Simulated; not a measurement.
# LuTl3: stress in a strained cell

Aim: deform LuTl3 (equal xx and yy strain of +1 %) and compute stress, forces and field gradients with LAPW, PAW and all-electron datasets made for the crystal.

Method: DFT PBEsol, scalar-relativistic.

## 1. Starting point

It takes space group Pm-3m (No. 221, cubic). Conventional cell: a = 4.653 Å, b = 4.653 Å, c = 4.653 Å, α = 90.00°, β = 90.00°, γ = 90.00°. Lu (site symmetry m-3m) has 12 Tl at 3.29 Å in its first shell of neighbours. Around Tl (site symmetry 4/mmm) lie 4 Lu at 3.29 Å and 8 Tl at 3.29 Å.

As a file:

```cif
data_structure
_symmetry_space_group_name_H-M 'P 1'
_symmetry_Int_Tables_number 1
_cell_length_a 4.6530
_cell_length_b 4.6530
_cell_length_c 4.6530
_cell_angle_alpha 90.000
_cell_angle_beta 90.000
_cell_angle_gamma 90.000
_cell_volume 100.74
loop_
_atom_site_label
_atom_site_type_symbol
_atom_site_fract_x
_atom_site_fract_y
_atom_site_fract_z
_atom_site_occupancy
Lu1 Lu 0.00000 0.00000 0.00000 1
Tl1 Tl 0.00000 0.50000 0.50000 1
Tl2 Tl 0.50000 0.00000 0.50000 1
Tl3 Tl 0.50000 0.50000 0.00000 1
```

Atoms are numbered in the order of the input: Lu1, Tl2, Tl3, Tl4.

## 2. After the deformation

Space group Pm-3m before, P4/mmm after.

## 3. All-electron LAPW

The input, input.yaml:

```yaml
crystal:
  lattice:
    - [4.69953, 0.0, 0.0]
    - [0.0, 4.69953, 0.0]
    - [0.0, 0.0, 4.653]
  atoms:
    - { symbol: Lu, position: [0.0, 0.0, 0.0] }
    - { symbol: Tl, position: [0.0, 0.5, 0.5] }
    - { symbol: Tl, position: [0.5, 0.0, 0.5] }
    - { symbol: Tl, position: [0.5, 0.5, 0.0] }
kpoints:
  mp_grid: { grid: [7, 7, 7] }
  band_path:
    path:
      - [0.0, 0.0, 0.0]
      - [0.0, 0.5, 0.0]
      - [0.5, 0.5, 0.0]
      - [0.0, 0.0, 0.0]
      - [0.0, 0.0, 0.5]
      - [0.0, 0.5, 0.5]
      - [0.5, 0.5, 0.5]
      - [0.0, 0.0, 0.5]
      - [0.0, 0.5, 0.0]
    npoints: 5
scf:
  occupations: { method: fermi_dirac, width: 0.08 }
hamiltonian:
  xc: pbesol
  pseudopotentials: { kind: all_electron, lapw: { basis_error: 0.001 } }
output:
  forces: true
  stress: true
  eigenvalues: true
```

Command:

```bash
> dft run input.yaml --threads 1 --pin off --max-ram 4096MiB --backend cpu --events-out ev --progress --plain --runs-dir out
```

Standard output, cut to the lines that bear on the results:

```text
LAPW: plane waves up to 6.970 Å⁻¹, error target 1.0e-3 eV per atom; small_component_spin mean_spin; Lu in spheres of 1.672 Å, 35 of its electrons in bands, Dirac shells []; Tl in spheres of 1.635 Å, 35 of its electrons in bands, Dirac shells []
[...]
Pseudopotentials: kind: all_electron
Pseudopotential: Lu, LAPW, valence charge 35, Koelling and Harmon's equation, gaussian nucleus
Pseudopotential: Tl, LAPW, valence charge 35, Koelling and Harmon's equation, gaussian nucleus
Functional definition: PBEsol
[...]
Crystal: 4 atoms, lattice volume = 102.764 Å³
Basis set: ecut = 185.07966103006686 eV, 603 PW (Γ), exchange–correlation at level 2
Bands: 84, of which v1, the nominal top of the filled ones, is band 70 counted from 1 (69 counted from 0)
Symmetry: 16 space group operations
Space group: P4/mmm (ITA 123), of the structure as read, at distance tolerance 4.7e-5 Å
k-points: 40 of 343
[...]
SCF iter   1: F=—  HF=-2048006.568512 eV  |F-HF|=—  |Δ(HF+E_count)|=         —  Δρ=1.07e-2  dr2=1.56e-1  ethr=1.12e-4  ⟨swp⟩=3.0  Hψ=20714  notcnv=0
[...]
SCF iter  13: F=-2048006.270975 eV  HF=-2048006.270975 eV  |F-HF|=7.68e-9  |Δ(HF+E_count)|=   5.10e-8  Δρ=2.45e-6  dr2=9.04e-9  ethr=3.33e-11  ⟨swp⟩=2.0  Hψ=10148  notcnv=0
[...]
NSCF: frozen V_eff on 41 k-points
SCF converged after 13 iterations
Free energy (F): -2048006.270975 eV
[...]
E sigma→0 (E₀):  -2048006.250621 eV
Entropy (-TS):   -0.040708 eV (-10.177 meV/atom)
Fermi energy:    17.654719 eV
[...]
--- Forces (eV/Å), atoms counted from 1 ---
  atom   1  Lu    -0.00000000     0.00000000     0.00000000
  atom   2  Tl     0.00000000     0.00000000     0.00000000
  atom   3  Tl     0.00000000     0.00000000     0.00000000
  atom   4  Tl     0.00000000     0.00000000     0.00000000
[...]
--- Stress (GPa, compression-positive) ---
       -1.356757       0.000000       0.000000
        0.000000      -1.356757       0.000000
        0.000000       0.000000      -1.282033
  P = ⅓ Tr σ = -1.3318 GPa (-13.318 kbar)
--- Band table (eV; the first three rows and the last of 40) ---
[...]
```

Wall time 2.4 min (1 thread of Arm Neoverse V1, shared host); peak memory 0.65 GiB.

Result: pressure -1.33 GPa; no gap.

## 4. PAW on the default files

The input, input.yaml:

```yaml
crystal:
  lattice:
    - [4.69953, 0.0, 0.0]
    - [0.0, 4.69953, 0.0]
    - [0.0, 0.0, 4.653]
  atoms:
    - { symbol: Lu, position: [0.0, 0.0, 0.0] }
    - { symbol: Tl, position: [0.0, 0.5, 0.5] }
    - { symbol: Tl, position: [0.5, 0.0, 0.5] }
    - { symbol: Tl, position: [0.5, 0.5, 0.0] }
kpoints:
  mp_grid: { grid: [7, 7, 7] }
scf:
  occupations: { method: fermi_dirac, width: 0.08 }
hamiltonian:
  xc: pbesol
  pseudopotentials: { kind: paw }
output:
  forces: true
  stress: true
  eigenvalues: true
  efg: { contact_densities: true }
```

Command:

```bash
> dft run input.yaml --threads 1 --pin off --max-ram 4096MiB --backend cpu --events-out ev --progress --plain --runs-dir out
```

Standard output, cut to the lines that bear on the results:

```text
Lu, Tl: output.efg is read without spin–orbit coupling, which moves field gradients at and beside such atoms by some per cent and up to a factor of two; PAW files take it under magnetization.noncollinear and magnetization.spin_orbit
[...]
Pseudopotentials: kind: paw
Pseudopotential: Lu, paw, valence charge 25, recommended cutoff 420 eV (normal)
Pseudopotential: Tl, paw, valence charge 13, recommended cutoff 420 eV (normal)
[... 1 set-up line as earlier in the session ...]
[...]
Crystal: 4 atoms, lattice volume = 102.764 Å³
Basis set: ecut = 420 eV, 1983 PW (Γ), exchange–correlation on 64×64×64 points (8 copies of the dense FFT grid, shifted against one another)
Bands: 39, of which v1, the nominal top of the filled ones, is band 32 counted from 1 (31 counted from 0)
[... 2 set-up lines as earlier in the session ...]
k-points: 40 of 343
[...]
--- Stress (GPa, compression-positive) ---
       -1.366816       0.000000       0.000000
        0.000000      -1.366816       0.000000
        0.000000       0.000000      -1.291715
  P = ⅓ Tr σ = -1.3418 GPa (-13.418 kbar)
--- PAW observables at the nuclei: V_zz in 10²¹ V/m², potentials from the cell's mean, atoms counted from 1 ---
  atom   1  Lu V_zz =    -0.581301   η = 0.0000   by run symmetry: allowed
            electrostatic potential = -13871.143275 V   contact ρ = 6956017.817557 e/Å³
  atom   2  Tl V_zz =   +25.314212   η = 0.0134   by run symmetry: allowed
            electrostatic potential = -17137.746131 V   contact ρ = 15264402.690271 e/Å³
  atom   3  Tl V_zz =   +25.314212   η = 0.0134   by run symmetry: allowed
            electrostatic potential = -17137.746131 V   contact ρ = 15264402.690271 e/Å³
  atom   4  Tl V_zz =   +24.385589   η = 0.0000   by run symmetry: allowed
            electrostatic potential = -17137.736868 V   contact ρ = 15264401.283674 e/Å³
--- Band table (eV; the first three rows and the last of 40) ---
[...]
```

It took 16 s on 1 thread of Arm Neoverse V1, shared host; peak memory 0.5 GiB.

Result: pressure -1.34 GPa; no gap; Vzz Lu1 -0.58 (η = 0.00), Tl2 25.31 (η = 0.01), Tl4 24.39 (η = 0.00) (10²¹ V/m²).

## 5. Datasets made for this crystal

input.yaml: that of step 4 with these lines changed.

```diff
@@ -16,3 +16,3 @@
   xc: pbesol
-  pseudopotentials: { kind: paw }
+  pseudopotentials: { kind: all_electron, datasets: crystal }
 output:
```

Command:

```bash
> dft run input.yaml --threads 1 --pin off --max-ram 4096MiB --backend cpu --events-out ev --progress --plain --runs-dir out
```

Standard output, cut to the lines that bear on the results:

```text
[...]
Lu, Tl: output.efg is read without spin–orbit coupling, which moves field gradients at and beside such atoms by some per cent and up to a factor of two; PAW files take it under magnetization.noncollinear and magnetization.spin_orbit
[...]
[... 1 set-up line as earlier in the session ...]
Pseudopotential: Lu, paw, valence charge 25, recommended cutoff 340 eV (normal), Koelling and Harmon's equation, gaussian nucleus
Pseudopotential: Tl, paw, valence charge 13, recommended cutoff 340 eV (normal), Koelling and Harmon's equation, gaussian nucleus
[... 1 set-up line as earlier in the session ...]
[...]
Crystal: 4 atoms, lattice volume = 102.764 Å³
Basis set: ecut = 340 eV, 1417 PW (Γ), exchange–correlation on 60×60×60 points (8 copies of the dense FFT grid, shifted against one another)
Bands: 39, of which v1, the nominal top of the filled ones, is band 32 counted from 1 (31 counted from 0)
[...]
--- Stress (GPa, compression-positive) ---
       -1.358591       0.000000       0.000000
        0.000000      -1.358591       0.000000
        0.000000       0.000000      -1.283685
  P = ⅓ Tr σ = -1.3336 GPa (-13.336 kbar)
--- PAW observables at the nuclei: V_zz in 10²¹ V/m², potentials from the cell's mean, atoms counted from 1 ---
  atom   1  Lu V_zz =    -0.608994   η = 0.0000   by run symmetry: allowed
            electrostatic potential = -13868.456365 V   contact ρ = 6952896.798119 e/Å³
  atom   2  Tl V_zz =   +25.264891   η = 0.0136   by run symmetry: allowed
            electrostatic potential = -17134.783396 V   contact ρ = 15254185.384757 e/Å³
  atom   3  Tl V_zz =   +25.264891   η = 0.0136   by run symmetry: allowed
            electrostatic potential = -17134.783396 V   contact ρ = 15254185.384719 e/Å³
  atom   4  Tl V_zz =   +24.356383   η = 0.0000   by run symmetry: allowed
            electrostatic potential = -17134.773544 V   contact ρ = 15254184.010605 e/Å³
--- Band table (eV; the first three rows and the last of 40) ---
[...]
```

Run time: 37 s. Hardware: 1 thread of Arm Neoverse V1, shared host; peak memory 0.83 GiB.

Read from it: pressure -1.33 GPa; no gap; Vzz Lu1 -0.61 (η = 0.00), Tl2 25.26 (η = 0.01), Tl4 24.36 (η = 0.00) (10²¹ V/m²).

## 6. Side by side

Stress (GPa, compression positive):

```csv
method,xx,yy,zz,yz,xz,xy
LAPW,-1.36,-1.36,-1.28,0.00,0.00,0.00
PAW,-1.37,-1.37,-1.29,0.00,0.00,0.00
crystal datasets,-1.36,-1.36,-1.28,0.00,0.00,0.00
```

| method | pressure (GPa) | Vzz Lu1 (10²¹ V/m²) | Vzz Tl2 (10²¹ V/m²) | Vzz Tl4 (10²¹ V/m²) | SCF cycles, by the record's count |
| --- | --- | --- | --- | --- | --- |
| LAPW | -1.33 | – | – | – | 13 |
| PAW | -1.34 | -0.58 | 25.31 | 24.39 | 8 |
| crystal datasets | -1.33 | -0.61 | 25.26 | 24.36 | 10 |

## 7. What came out

| quantity | value |
| --- | --- |
| pressure | LAPW -1.33, PAW -1.34, crystal datasets -1.33 GPa |
| largest shear or deviatoric stress (LAPW) | 0.05 GPa |

In words: The largest part of the stress beyond the pressure is 0.05 GPa in size, in the zz component; the atoms are carried along and not relaxed. No run of the undeformed cell stands beside it, so pressure and stress hold what the given cell had before the change, as far as its symmetry allows. PAW: stress within 0.02 GPa of LAPW. Crystal datasets: stress within 0.01 GPa of LAPW. Spin-orbit coupling is left out, though the cell holds Tl; in elements this heavy it can shift bands and gaps by tenths of an eV.
